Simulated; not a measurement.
# Lu2Au: one candidate of a structure search, part 3 of 3

Where does this trial cell of Lu2Au go when cell and atoms are let free?

DFT PBE, scalar-relativistic, plane waves, PAW. Earlier steps stand in the parts before.

## Step 4: Final relaxation

The end of the coarse run is made exact in the group found at a tolerance of 0.06 Å and reduced to its primitive cell.

Contents of input.yaml:

```yaml
crystal:
  lattice:
    - [5.0665537229, 0.0, 0.0]
    - [-2.5332768614, 4.3877642337, 0.0]
    - [0.0, 0.0, 3.0557159699]
  atoms:
    - { symbol: Lu, position: [0.6666666667, 0.3333333333, 0.0] }
    - { symbol: Lu, position: [0.3333333333, 0.6666666667, 0.0] }
    - { symbol: Au, position: [0.0, 0.0, 0.5] }
basis:
  ecutwfc: 420
kpoints:
  mp_grid: { grid: [12, 12, 16] }
hamiltonian:
  xc: pbe
scf:
  occupations: { method: gaussian, width: 0.1 }
output:
  forces: true
  stress: true
  eigenvalues: true
  write_density: true
  write_potential: true
  elf: true
  volumetric_format: npy
relax:
  adjacent_minimum: "off"
  f_tol: 0.01
  max_steps: 80
  cell: { stress_tol: 0.05 }
```

Launch:

```console
$ dft run input.yaml --threads 1 --pin off --max-ram 2560MiB --backend cpu --events-out ev --progress --plain --runs-dir out
```

Standard output:

```text
Warning: RAYON_NUM_THREADS=1 ignored (pool sized by the plan → 1); use --threads N
Engine: dft, aarch64-unknown-linux-gnu
Pseudopotentials: kind: paw
Pseudopotential: Lu, paw, valence charge 25, recommended cutoff 420 eV (normal), Lu.paw
Pseudopotential: Au, paw, valence charge 19, recommended cutoff 420 eV (normal), Au.paw
Functional definition: PBE
  parameter kappa = 0.804
  parameter beta = 0.06672455060314922
  exchange = pbe_x(kappa = kappa, mu = beta*pi^2/3)
  correlation = pbe_c(beta = beta)
Crystal: 3 atoms, lattice volume = 67.931 Å³
Basis set: ecut = 420 eV, 1301 PW (Γ), exchange–correlation on 72×72×48 points (8 copies of the dense FFT grid, shifted against one another)
Bands: 42, of which v1, the nominal top of the filled ones, is band 35 counted from 1 (34 counted from 0)
Symmetry: 24 space group operations
Space group: P6/mmm (ITA 191), of the structure as read, at distance tolerance 4.1e-5 Å
k-points: 171 of 2304
Non-local potential: Lu, projectors of the file, l = 0: 3, l = 1: 2, l = 2: 2, l = 3: 3
Non-local potential: Au, projectors of the file, l = 0: 3, l = 1: 2, l = 2: 2, l = 3: 1
PAW form: soft (Blöchl's): semilocal exchange-correlation on the pseudo side does not see the compensation charge
PAW one-centre angular grid: Lu, 590 points (default); XC on 64 Gauss nodes
PAW one-centre angular grid: Au, 590 points (default); XC on 64 Gauss nodes
Initial density: superposition of atomic densities (neutral atoms: chi_scale 0, normalization atom), corrected by the library's trained network
Initial wavefunctions: pseudopotential atomic-orbital guess
Functional: x = pbe(κ = 0.804, μ = 0.2195149727645171), c = pbe(β = 0.06672455060314922)
SCF iter   1: F=—  HF=-42614.160993 eV  |F-HF|=—  |Δ(HF+E_count)|=         —  Δρ=4.43e-3  dr2=1.42e-2  ethr=1.77e-3  ⟨swp⟩=6.0  Hψ=32676  notcnv=0
preconditioner: auto → Kerker (q_TF=auto, 2.735 Å⁻¹)  [metal: Δε(μ)=0.010 eV  Ē_g=12.052 eV  σ=0.100 eV  W_gap=0.05  n_scr=26 (ndim 8)  ℏωp=34.0 eV  f_vac=0.000  D(μ)=2.89/eV (n_scr^D=26)]
SCF iter   2: F=—  HF=-42614.157860 eV  |F-HF|=—  |Δ(HF+E_count)|=   3.13e-3  Δρ=2.50e-3  dr2=4.81e-3  ethr=2.06e-5  ⟨swp⟩=2.1  Hψ=14948  notcnv=0  defer=72
SCF iter   3: F=—  HF=-42614.157920 eV  |F-HF|=—  |Δ(HF+E_count)|=   5.92e-5  Δρ=1.21e-3  dr2=1.06e-3  ethr=6.96e-6  ⟨swp⟩=2.7  Hψ=13850  notcnv=0  defer=72
SCF iter   4: F=—  HF=-42614.156905 eV  |F-HF|=—  |Δ(HF+E_count)|=   1.01e-3  Δρ=6.33e-4  dr2=2.38e-4  ethr=1.53e-6  ⟨swp⟩=3.0  Hψ=15162  notcnv=0  defer=72
SCF iter   5: F=—  HF=-42614.156901 eV  |F-HF|=—  |Δ(HF+E_count)|=   3.28e-6  Δρ=2.44e-4  dr2=4.24e-5  ethr=3.45e-7  ⟨swp⟩=2.5  Hψ=13927  notcnv=0  defer=72
SCF iter   6: F=—  HF=-42614.156886 eV  |F-HF|=—  |Δ(HF+E_count)|=   1.54e-5  Δρ=7.40e-5  dr2=3.82e-6  ethr=6.15e-8  ⟨swp⟩=2.3  Hψ=12226  notcnv=0  defer=72
SCF iter   7: F=—  HF=-42614.156885 eV  |F-HF|=—  |Δ(HF+E_count)|=   4.48e-7  Δρ=2.11e-5  dr2=4.12e-7  ethr=5.53e-9  ⟨swp⟩=2.1  Hψ=12555  notcnv=0  defer=72
SCF iter   8: F=-42614.156885 eV  HF=-42614.156885 eV  |F-HF|=1.39e-8  |Δ(HF+E_count)|=   7.30e-8  Δρ=5.22e-6  dr2=2.27e-8  ethr=1.45e-10  ⟨swp⟩=18.8  Hψ=89687  notcnv=0
SCF 1 converged in 8 iterations: F = -42614.156885 eV  dr2 = 2.27e-8
  Residual-converged pass: ⟨swp⟩=1.0  Hψ=7868  notcnv=0  max |occ|·‖R‖ = 7.1e-9 eV (tolerance 1.0e-8 eV)  dr2=2.27e-8  dr2_onsite=1.28e-8  max |Δocc| = 8.7e-12
relax step   1: F+E_penalty+E_count = -42614.15688541 eV  Δ(F+E_penalty+E_count) = +0.000e0 eV  max|allowed force component| = 7.093e-17 eV/Å  Δτ_max = 0.0000 Å  P = +0.222 GPa  Ω = 67.931 Å³  (8 SCF iters, dr2 threshold 1.00e-7 eV, accepted)
Crystal: 3 atoms, lattice volume = 68.304 Å³
Basis set: ecut = 420 eV, 1325 PW (Γ), exchange–correlation on 72×72×48 points (8 copies of the dense FFT grid, shifted against one another)
Initial density: handed on by an earlier stage of this run
Initial wavefunctions: those handed on with the density
iter 1 solved again at ethr=9.27e-6 eV; its pass at ethr=3.10e-3 eV (dr2=6.40e-3 eV) is discarded
SCF iter   1: F=—  HF=-42614.158656 eV  |F-HF|=—  |Δ(HF+E_count)|=         —  Δρ=1.94e-3  dr2=6.48e-3  ethr=9.27e-6  ⟨swp⟩=2.6  Hψ=41082  notcnv=0
preconditioner: auto → Kerker (q_TF=auto, 2.733 Å⁻¹)  [metal: Δε(μ)=0.021 eV  Ē_g=12.085 eV  σ=0.100 eV  W_gap=0.12  n_scr=26 (ndim 8)  ℏωp=33.9 eV  f_vac=0.000  D(μ)=2.96/eV (n_scr^D=26)]
SCF iter   2: F=—  HF=-42614.157572 eV  |F-HF|=—  |Δ(HF+E_count)|=   1.08e-3  Δρ=9.72e-4  dr2=1.85e-3  ethr=9.27e-6  ⟨swp⟩=1.3  Hψ=7274  notcnv=0
SCF iter   3: F=—  HF=-42614.157293 eV  |F-HF|=—  |Δ(HF+E_count)|=   2.79e-4  Δρ=4.78e-4  dr2=1.65e-4  ethr=2.68e-6  ⟨swp⟩=2.0  Hψ=9735  notcnv=0
SCF iter   4: F=—  HF=-42614.157309 eV  |F-HF|=—  |Δ(HF+E_count)|=   1.66e-5  Δρ=4.92e-4  dr2=2.65e-4  ethr=2.40e-7  ⟨swp⟩=3.0  Hψ=15476  notcnv=0
SCF iter   5: F=—  HF=-42614.157253 eV  |F-HF|=—  |Δ(HF+E_count)|=   5.65e-5  Δρ=2.36e-4  dr2=5.71e-5  ethr=2.40e-7  ⟨swp⟩=2.3  Hψ=13321  notcnv=0
SCF iter   6: F=—  HF=-42614.157241 eV  |F-HF|=—  |Δ(HF+E_count)|=   1.15e-5  Δρ=5.72e-5  dr2=2.46e-6  ethr=8.27e-8  ⟨swp⟩=2.2  Hψ=13085  notcnv=0
SCF iter   7: F=-42614.157240 eV  HF=-42614.157240 eV  |F-HF|=1.45e-7  |Δ(HF+E_count)|=   7.56e-7  Δρ=1.48e-5  dr2=1.96e-7  ethr=4.35e-10  ⟨swp⟩=14.2  Hψ=88183  notcnv=0
SCF 2 converged in 7 iterations: F = -42614.157240 eV  dr2 = 1.96e-7
relax step   2: F+E_penalty+E_count = -42614.15724023 eV  Δ(F+E_penalty+E_count) = -3.548e-4 eV  max|allowed force component| = 6.322e-17 eV/Å  Δτ_max = 0.0000 Å  P = -0.179 GPa  Ω = 68.304 Å³  energy of the carried Pulay correction = -1.128e-4 eV  (7 SCF iters, dr2 threshold 3.00e-7 eV, accepted)
Crystal: 3 atoms, lattice volume = 68.138 Å³
iter 1 solved again at ethr=1.63e-6 eV; its pass at ethr=3.10e-3 eV (dr2=1.12e-3 eV) is discarded
SCF iter   1: F=—  HF=-42614.157757 eV  |F-HF|=—  |Δ(HF+E_count)|=         —  Δρ=7.81e-4  dr2=1.10e-3  ethr=1.63e-6  ⟨swp⟩=3.0  Hψ=36346  notcnv=0
preconditioner: auto → Kerker (q_TF=auto, 2.734 Å⁻¹)  [metal: Δε(μ)=0.005 eV  Ē_g=12.086 eV  σ=0.100 eV  W_gap=0.03  n_scr=26 (ndim 8)  ℏωp=34.0 eV  f_vac=0.000  D(μ)=2.96/eV (n_scr^D=26)]
SCF iter   2: F=—  HF=-42614.157580 eV  |F-HF|=—  |Δ(HF+E_count)|=   1.77e-4  Δρ=3.62e-4  dr2=2.72e-4  ethr=1.60e-6  ⟨swp⟩=1.5  Hψ=7354  notcnv=0
SCF iter   3: F=—  HF=-42614.157537 eV  |F-HF|=—  |Δ(HF+E_count)|=   4.35e-5  Δρ=1.83e-4  dr2=2.61e-5  ethr=3.94e-7  ⟨swp⟩=2.4  Hψ=11932  notcnv=0
SCF iter   4: F=—  HF=-42614.157541 eV  |F-HF|=—  |Δ(HF+E_count)|=   4.37e-6  Δρ=1.40e-4  dr2=1.30e-5  ethr=3.79e-8  ⟨swp⟩=3.0  Hψ=17168  notcnv=0
SCF iter   5: F=—  HF=-42614.157529 eV  |F-HF|=—  |Δ(HF+E_count)|=   1.25e-5  Δρ=7.50e-5  dr2=6.57e-6  ethr=1.88e-8  ⟨swp⟩=3.0  Hψ=15172  notcnv=0
SCF iter   6: F=—  HF=-42614.157527 eV  |F-HF|=—  |Δ(HF+E_count)|=   1.20e-6  Δρ=3.35e-5  dr2=9.90e-7  ethr=9.52e-9  ⟨swp⟩=2.0  Hψ=13061  notcnv=0
SCF iter   7: F=-42614.157527 eV  HF=-42614.157527 eV  |F-HF|=1.72e-8  |Δ(HF+E_count)|=   2.14e-7  Δρ=3.80e-6  dr2=1.23e-8  ethr=4.35e-10  ⟨swp⟩=15.0  Hψ=88140  notcnv=0
SCF 3 converged in 7 iterations: F = -42614.157527 eV  dr2 = 1.23e-8
  Residual-converged pass: ⟨swp⟩=1.1  Hψ=7875  notcnv=0  max |occ|·‖R‖ = 7.1e-9 eV (tolerance 1.0e-8 eV)  dr2=1.23e-8  dr2_onsite=1.37e-8  max |Δocc| = 2.0e-11
relax step   3: F+E_penalty+E_count = -42614.15752713 eV  Δ(F+E_penalty+E_count) = -2.869e-4 eV  max|allowed force component| = 4.318e-17 eV/Å  Δτ_max = 0.0000 Å  P = -0.010 GPa  Ω = 68.138 Å³  energy of the carried Pulay correction = -6.179e-5 eV  (7 SCF iters, dr2 threshold 3.00e-7 eV, accepted)
Initial wavefunctions: pseudopotential atomic-orbital guess (no wavefunctions were taken with the density)
iter 1 solved again at ethr=1.61e-8 eV; its pass at ethr=3.10e-3 eV (dr2=1.11e-5 eV) is discarded
SCF iter   1: F=—  HF=-42614.157533 eV  |F-HF|=—  |Δ(HF+E_count)|=         —  Δρ=1.55e-4  dr2=3.51e-7  ethr=1.61e-8  ⟨swp⟩=5.6  Hψ=67165  notcnv=0
preconditioner: auto → Kerker (q_TF=auto, 2.734 Å⁻¹)  [metal: Δε(μ)=0.011 eV  Ē_g=12.087 eV  σ=0.100 eV  W_gap=0.06  n_scr=26 (ndim 8)  ℏωp=34.0 eV  f_vac=0.000  D(μ)=2.95/eV (n_scr^D=26)]
SCF iter   2: F=—  HF=-42614.157574 eV  |F-HF|=—  |Δ(HF+E_count)|=   4.06e-5  Δρ=7.89e-5  dr2=9.99e-8  ethr=5.09e-10  ⟨swp⟩=2.1  Hψ=12794  notcnv=0
SCF iter   3: F=—  HF=-42614.157588 eV  |F-HF|=—  |Δ(HF+E_count)|=   1.41e-5  Δρ=2.07e-5  dr2=1.81e-8  ethr=1.45e-10  ⟨swp⟩=3.1  Hψ=16104  notcnv=0
SCF iter   4: F=—  HF=-42614.157589 eV  |F-HF|=—  |Δ(HF+E_count)|=   9.64e-7  Δρ=1.18e-6  dr2=1.16e-9  ethr=2.63e-11  ⟨swp⟩=3.0  Hψ=15411  notcnv=0
SCF iter   5: F=—  HF=-42614.157589 eV  |F-HF|=—  |Δ(HF+E_count)|=  6.55e-11  Δρ=5.44e-7  dr2=2.46e-10  ethr=1.68e-12  ⟨swp⟩=2.7  Hψ=13381  notcnv=0
SCF iter   6: F=—  HF=-42614.157589 eV  |F-HF|=—  |Δ(HF+E_count)|=  7.28e-12  Δρ=1.99e-7  dr2=3.55e-11  ethr=1.00e-12  ⟨swp⟩=2.0  Hψ=10174  notcnv=0
SCF iter   7: F=-42614.157589 eV  HF=-42614.157589 eV  |F-HF|=0.00e0  |Δ(HF+E_count)|=  7.28e-12  Δρ=7.90e-8  dr2=3.03e-12  ethr=1.00e-12  ⟨swp⟩=9.4  Hψ=52952  notcnv=0
SCF 4 converged in 7 iterations: F = -42614.157589 eV  dr2 = 3.03e-12
relax step   4: F+E_penalty+E_count = -42614.15758888 eV  Δ(F+E_penalty+E_count) = -6.175e-5 eV  max|allowed force component| = 3.547e-17 eV/Å  Δτ_max = 0.0000 Å  P = -0.009 GPa  Ω = 68.138 Å³  stress off target by 1.22e-2 GPa  SCF on the basis re-selected at this cell (its energy is not comparable with the rows above)  (7 SCF iters)
basis re-selected at this cell: Δ(F+E_penalty+E_count) = -6.175e-5 eV, ΔP = +0.001 GPa vs the last step (what re-selecting the basis moved, of the pressure what is left beyond the Pulay correction that the steps carried, after the strain that the cell walked since its last selection, with what the two solves' SCF thresholds leave and, on support functions, any second-order correction that the steps lacked; it is no measure of the basis error at this ecutwfc). This SCF's stress stands 1.22e-2 GPa from its target on what of the cell is left free (relax.cell.stress_tol is 5.00e-2 GPa) and its largest allowed force component is 3.55e-17 eV/Å (relax.f_tol is 1.00e-2 eV/Å): within both
SCF converged after 7 iterations
Free energy (F): -42614.157589 eV
Harris-Foulkes:  -42614.157589 eV  (|F-HF|=0.00e0)
Internal energy: -42614.142814 eV  (E = F + TS)
E sigma→0 (E₀):  -42614.150201 eV
Entropy (-TS):   -0.014775 eV (-4.925 meV/atom)
Fermi energy:    17.175710 eV
--- Per-component energies (eV) ---
  E_band       = -128.645204
  E_kinetic    = 1443.273069
  E_local      = -14572.254231  (includes V_loc(G=0)·N_el)
  E_nonlocal   = 1224.890918
  E_hartree    = 6113.092353
  E_xc         = -666.209324
  E_vxc        = -794.290911  (∫ρ·V_xc dr)
  E_paw        = -24454.262993  (= ΣΔE_a)
  E_vpaw       = 343.549555  (= ΣTr[D̂ρ^β])
  E_aug_tail   = 0.001467  (compensation charges beyond the density's cutoff)
  E_ewald      = -11702.674073
  E_smearing   = -0.014775  (= −TS)
  E_closure    = 0.000000  (closes the sum)
  Σ components = -42614.157589   (vs F -42614.157589, Δ=0.00e0)
--- Forces (eV/Å), atoms counted from 1 ---
  atom   1  Lu     0.00000000    -0.00000000     0.00000000
  atom   2  Lu    -0.00000000     0.00000000     0.00000000
  atom   3  Au    -0.00000000     0.00000000     0.00000000
  max |Σ_I F_I| component: 9.25e-18 eV/Å
--- Stress (GPa, compression-positive) ---
       -0.007314      -0.000000       0.000000
       -0.000000      -0.007314       0.000000
        0.000000       0.000000      -0.012238
  P = ⅓ Tr σ = -0.0090 GPa (-0.090 kbar)
--- Band table (eV; the first three rows and the last of 171) ---
  k-point 0: bands = ["-88.5444", "-39.9471", "-39.9471", "-39.8758", "-39.3919", "-39.2683", "-10.5196", "-10.5196", "-9.7465", "-9.7465", "-9.6496", "-9.4762", "9.6763", "11.6932", "11.7668", "11.8179", "11.8179", "11.8992", "11.8992", "11.9107", "11.9107", "11.9221", "11.9229", "11.9229", "11.9372", "11.9429", "11.9992", "12.0374", "12.8571", "12.8571", "13.6759", "13.6759", "16.2785", "16.2785", "16.7161", "17.0772", "18.5454", "18.5454", "20.4006", "21.1058", "21.1058", "23.6949"]
  k-point 1: bands = ["-88.5444", "-39.9469", "-39.9469", "-39.8778", "-39.3902", "-39.2667", "-10.5158", "-10.5158", "-9.7437", "-9.7437", "-9.6816", "-9.5047", "9.7667", "11.7029", "11.7671", "11.8203", "11.8203", "11.9003", "11.9003", "11.9094", "11.9094", "11.9159", "11.9228", "11.9228", "11.9373", "11.9429", "11.9925", "12.0944", "12.8514", "12.8514", "13.5884", "13.5884", "16.3893", "16.3893", "16.8248", "17.2551", "18.5301", "18.5301", "20.3719", "20.9127", "20.9127", "23.4514"]
  k-point 2: bands = ["-88.5442", "-39.9465", "-39.9465", "-39.8836", "-39.3852", "-39.2620", "-10.5049", "-10.5049", "-9.7718", "-9.7358", "-9.7358", "-9.5853", "10.0319", "11.7198", "11.7680", "11.8273", "11.8273", "11.8996", "11.9024", "11.9024", "11.9058", "11.9058", "11.9240", "11.9240", "11.9376", "11.9430", "11.9749", "12.2683", "12.8339", "12.8339", "13.3690", "13.3690", "16.6772", "16.6772", "17.1309", "17.7792", "18.4696", "18.4696", "20.2929", "20.5041", "20.5041", "22.8828"]
  k-point 170: bands = ["-88.5430", "-39.9428", "-39.9428", "-39.9282", "-39.2861", "-39.2861", "-10.5133", "-10.3116", "-10.3116", "-10.0535", "-10.0535", "-9.5666", "11.7877", "11.7877", "11.8080", "11.8112", "11.8112", "11.8465", "11.8465", "11.8938", "11.8938", "11.9168", "11.9322", "11.9322", "11.9473", "11.9877", "12.3445", "12.3445", "12.6298", "13.1628", "13.1628", "15.6559", "15.9703", "16.0435", "16.0435", "17.8200", "17.8200", "19.8495", "20.5387", "21.0771", "22.2135", "22.2135"]
--- Relaxed structure (3 steps of the walk, 3 accepted, 1 SCFs on fresh bases) ---
  F+E_penalty+E_count = -42614.15758888 eV   max|allowed force component| = 3.547e-17 eV/Å   (the final SCF, on the basis selected at the relaxed cell)
  cell:  # Å, volume = 68.1381 Å³
    - [5.062431032133021, -2.884406186137764e-11, 0.0]
    - [-2.531215516041531, 4.3841938787482935, 0.0]
    - [0.0, 0.0, 3.070020228433795]
  atoms:
    - { symbol: Lu, position: [0.6666666666666667, 0.33333333333333337, 0.0] }
    - { symbol: Lu, position: [0.3333333333333333, 0.6666666666666667, 0.0] }
    - { symbol: Au, position: [6.002874612125484e-36, -2.0727342440054762e-35, 0.5] }
```

Run time: 2.5 min. Hardware: 1 thread of Arm Neoverse V2, shared host; peak memory 0.62 GiB.

The steps of the relaxation:

| step | energy from step 1 (eV/cell) | largest force component (eV/Å) | pressure (GPa) | volume (Å³) |
| --- | --- | --- | --- | --- |
| 1 | 0.0000 | 0.0000 | 0.22 | 67.93 |
| 2 | -0.0004 | 0.0000 | -0.18 | 68.30 |
| 3 | -0.0006 | 0.0000 | -0.01 | 68.14 |
| 4 | -0.0007 | 0.0000 | -0.01 | 68.14 |

Step 1 is the start. Step 4 repeats the geometry before it on a plane-wave basis chosen anew for that cell, so its energy need not be comparable with the rows above.

|  | before | after | change |
| --- | --- | --- | --- |
| a (Å) | 5.067 | 5.062 | -0.1 % |
| b (Å) | 5.067 | 5.062 | -0.1 % |
| c (Å) | 3.056 | 3.070 | +0.5 % |
| volume (Å³/atom) | 22.64 | 22.71 | +0.3 % |
| shortest distance (Å) | 2.925 | 2.923 | -0.1 % |
| space group (0.01 Å) | P6/mmm | P6/mmm | same |

Forces and stress were held to the start's 24 operations: a distortion of lower symmetry was not tested.

Density in a lattice plane of the grid's cell (edges 5.06 and 5.06 Å, at 0.000 of the third edge), which holds Lu.

Values in e/Å³, 12 rows by 12 columns:
```
 0.20  0.16  0.13  0.13  0.20  0.36  0.34  0.19  0.13  0.13  0.16  0.19
 0.15  0.13  0.14  0.38  1.80  3.33  1.49  0.32  0.14  0.13  0.15  0.16
 0.12  0.13  0.38  3.72 17.42 16.09  2.87  0.32  0.13  0.12  0.13  0.13
 0.12  0.20  1.80 17.42 42.86 16.73  1.49  0.20  0.12  0.13  0.14  0.13
 0.14  0.36  3.33 16.09 16.73  3.51  0.34  0.14  0.20  0.32  0.32  0.19
 0.15  0.34  1.49  2.87  1.49  0.34  0.15  0.34  1.49  2.87  1.49  0.34
 0.14  0.19  0.32  0.32  0.20  0.14  0.34  3.51 16.73 16.09  3.33  0.36
 0.12  0.13  0.14  0.13  0.12  0.20  1.49 16.73 42.86 17.42  1.80  0.20
 0.12  0.13  0.13  0.12  0.13  0.32  2.87 16.09 17.42  3.72  0.38  0.13
 0.15  0.16  0.15  0.13  0.14  0.32  1.49  3.33  1.80  0.38  0.14  0.13
 0.20  0.19  0.16  0.13  0.13  0.19  0.34  0.36  0.20  0.13  0.13  0.16
 0.23  0.20  0.15  0.12  0.12  0.14  0.15  0.14  0.12  0.12  0.15  0.20
```
Columns run along the first of these edges and rows up along the second, over one cell in 12 and 12 even steps from the bottom left corner. Atoms in the plane (fractional): Lu at (0.67, 0.33), Lu at (0.33, 0.67).

ELF in the same plane.

Ten even steps from '0' (0.05) to '9' (0.87):
```
111222210000000012222111
112221001122210011222111
222210024677531001222211
222101368999741012222222
221014799999841012222222
210147999999730012211112
100279999998510011000001
001489999996200000000000
001489999852000012333100
001367876310001367876310
000133321000025899998410
000000000000269999998410
110000011001589999997200
221111221003799999974101
222222221014899999741012
222222221014799986310122
211222210013577642001222
111122211001222110012221
111122221000000001222211
111122221000000012222111
```
Columns run along the first of these edges and rows up along the second, over one cell in 24 and 20 even steps from the bottom left corner. Atoms in the plane (fractional): Lu at (0.67, 0.33), Lu at (0.33, 0.67).

Both are smooth fields of the valence electrons: close to the nuclei they are not physical.

Outside the cores ELF peaks at 0.56 between the atoms, 2.1 Å from Lu.

## Step 5: Variant: n_extra_bands 2, ecutwfc left out

Contents of input.yaml:

```yaml
crystal:
  lattice:
    - [5.0624310321, 0.0, 0.0]
    - [-2.531215516, 4.3841938787, 0.0]
    - [0.0, 0.0, 3.0700202284]
  atoms:
    - { symbol: Lu, position: [0.6666666667, 0.3333333333, 0.0] }
    - { symbol: Lu, position: [0.3333333333, 0.6666666667, 0.0] }
    - { symbol: Au, position: [0.0, 0.0, 0.5] }
kpoints:
  mp_grid: { grid: [12, 12, 16] }
hamiltonian:
  xc: pbe
scf:
  occupations: { method: gaussian, width: 0.1 }
  n_extra_bands: 2
output:
  forces: true
  eigenvalues: true
  stress: true
```

Launch:

```console
$ dft run input.yaml --threads 1 --pin off --max-ram 2560MiB --backend cpu --events-out ev --progress --plain --runs-dir out
```

Standard output, shortened:

```text
Warning: RAYON_NUM_THREADS=1 ignored (pool sized by the plan → 1); use --threads N
scf.n_extra_bands = 2 over 35 filled bands (N_el = 69.0): the run solves 37 bands
[...]
[... 4 set-up lines as earlier in the session ...]
[...]
Crystal: 3 atoms, lattice volume = 68.138 Å³
[...]
Fermi energy:    17.175722 eV
[...]
--- Forces (eV/Å), atoms counted from 1 ---
  atom   1  Lu     0.00000000    -0.00000000     0.00000000
  atom   2  Lu     0.00000000     0.00000000     0.00000000
  atom   3  Au     0.00000000    -0.00000000     0.00000000
[...]
--- Stress (GPa, compression-positive) ---
       -0.007272       0.000000       0.000000
        0.000000      -0.007272       0.000000
        0.000000       0.000000      -0.012825
  P = ⅓ Tr σ = -0.0091 GPa (-0.091 kbar)
--- Band table (eV; the first three rows and the last of 171) ---
[...]
```

Run time: 27 s. Hardware: 1 thread of Arm Neoverse V2, shared host; peak memory 0.56 GiB.

| run | ending | energy change | pressure (GPa) | gap (eV) | force (eV/Å) | cycles | time |
| --- | --- | --- | --- | --- | --- | --- | --- |
| step 4 | converged | 0 | 0.0 | 0.00 | 0.00 | - | 2.5 min |
| variant | converged | 0.0 meV/atom | 0.0 | 0.00 | 0.00 | 8 | 27 s |

The changed band count doesn't alter the result here (within 0.5 meV/atom).

## Step 6: Results

This closing draws on all 3 parts. Changes of volume or cell count from the first structure of part 1.

| quantity | value |
| --- | --- |
| symmetry at the end (tolerance 0.05 Å) | space group P6/mmm (No. 191) |
| conventional cell | a = 5.062 Å, b = 5.062 Å, c = 3.070 Å, α = 90.00°, β = 90.00°, γ = 120.00° |
| volume | 22.71 Å³/atom |
| energy over the elements | +0.01 eV/atom |
| gap on the mesh | none (metal) |

The space group P6/mmm (No. 191) is kept, and the volume per atom shrinks by 22.0 % from the first guess. The formation energy of this structure is too near zero to say whether it is bound against the elements. No finished test with a distortion of lower symmetry is shown, so the end may be a saddle point. Spin-orbit coupling is left out for Au, Lu.
